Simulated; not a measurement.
# CSO: lattice vibrations and screening

Aim: for CSO, relax the cell, relax to small forces and stress and compute the phonons at Γ and, if it has a gap, its response to an electric field.

Method: DFT r2SCAN+D3(BJ), scalar-relativistic, plane waves, PAW.

## (1) The system as given

The structure is trigonal, space group R3m (No. 160). The conventional cell has a = 6.588 Å, b = 6.588 Å, c = 6.071 Å, α = 90.00°, β = 90.00°, γ = 120.00°. C (site symmetry 3m) is surrounded by 1 O at 1.18 Å and 1 S at 1.56 Å. S (site symmetry 3m) is surrounded by 1 C at 1.56 Å. O (site symmetry 3m) has 1 C at 1.18 Å in its first shell of neighbours.

Structure file:

```
CELL_PARAMETERS angstrom
3.29399 1.90179 2.02352
-3.29399 1.90179 2.02352
0.00000 -3.80357 2.02352
ATOMIC_POSITIONS crystal
C 0.79770 0.79770 0.79770
S 0.54100 0.54100 0.54100
O 0.99149 0.99149 0.99149
```

The structure comes from the Materials Project (structure only).

## (2) Probe: one point at the start

Input file input.yaml:

```yaml
crystal:
  lattice:
    - [3.2939890256, 1.9017854507, 2.0235195782]
    - [-3.2939890256, 1.9017854507, 2.0235195782]
    - [0.0, -3.8035709013, 2.0235195782]
  atoms:
    - { symbol: C, position: [0.797703, 0.797703, 0.797703] }
    - { symbol: S, position: [0.541004, 0.541004, 0.541004] }
    - { symbol: O, position: [0.991493, 0.991493, 0.991493] }
basis:
  ecutwfc: 500
kpoints:
  mp_grid: { grid: [6, 6, 6] }
hamiltonian:
  xc: r2scan
  dispersion: d3bj
scf:
  occupations: { method: gaussian, width: 0.1 }
output:
  forces: true
  stress: true
  eigenvalues: true
```

The run is started by

```console
$ dft run input.yaml --threads 4 --pin off --max-ram 10240MiB --backend cpu --events-out ev --progress --plain --runs-dir out
```

What it wrote (excerpt; [...] marks lines left out):

```text
Warning: the engine holds no damping parameters fitted to this dispersion correction and functional, so the run takes those fitted to r2scan beside the three-body term, which d3bj leaves out (hamiltonian.dispersion, under Limitations)
Warning: RAYON_NUM_THREADS=4 ignored (pool sized by the plan → 4); use --threads N
[...]
Pseudopotentials: kind: paw
Pseudopotential: C, paw, valence charge 4, recommended cutoff 500 eV (meta_gga), C.paw
Pseudopotential: S, paw, valence charge 6, recommended cutoff 500 eV (meta_gga), S.paw
Pseudopotential: O, paw, valence charge 6, recommended cutoff 500 eV (meta_gga), O.paw
Functional definition: r2SCAN
[...]
Crystal: 3 atoms, lattice volume = 76.058 Å³
Basis set: ecut = 500 eV, 1927 PW (Γ), exchange–correlation on 128×128×128 points (64 copies of the dense FFT grid, shifted against one another)
[...]
SCF iter   7: F=-1725.193096 eV  HF=-1725.193096 eV  |F-HF|=5.56e-8  |Δ(HF+E_count)|=   9.87e-8  Δρ=1.32e-5  dr2=8.44e-8  dr2_τ=4.73e-9  ethr=6.25e-10  ⟨swp⟩=5.2  Hψ=2288  notcnv=0
[...]
SCF converged after 7 iterations
Free energy (F): -1725.193096 eV
[...]
E sigma→0 (E₀):  -1725.193096 eV
Fermi energy:    0.586078 eV
[...]
--- Forces (eV/Å), atoms counted from 1 ---
  atom   1  C     -0.00000000     0.00000000     1.47320436
  atom   2  S      0.00000000     0.00000000     0.11534585
  atom   3  O      0.00000000    -0.00000000    -1.58820496
[...]
--- Stress (GPa, compression-positive) ---
       -0.600811       0.000000       0.000000
        0.000000      -0.600811      -0.000000
        0.000000      -0.000000      -4.942224
  P = ⅓ Tr σ = -2.0479 GPa (-20.479 kbar)
--- Band table (eV; the first three rows and the last of 32) ---
  k-point 0: bands = ["-24.3591", "-16.1524", "-8.9022", "-6.3377", "-6.3377", "-6.3338", "-2.2379", "-2.2379", "3.2919", "3.2919", "4.1550", "7.0311"]
[...]
```

It took 4 s on 4 threads of Intel Xeon at 2.50GHz (Skylake/Cascade Lake), shared host; peak memory 0.52 GiB.

From the probe: pressure -2.0 GPa, largest force 1.59 eV/Å, gap on this mesh 5.38 eV. 

(Continued in part 2 of 4.)
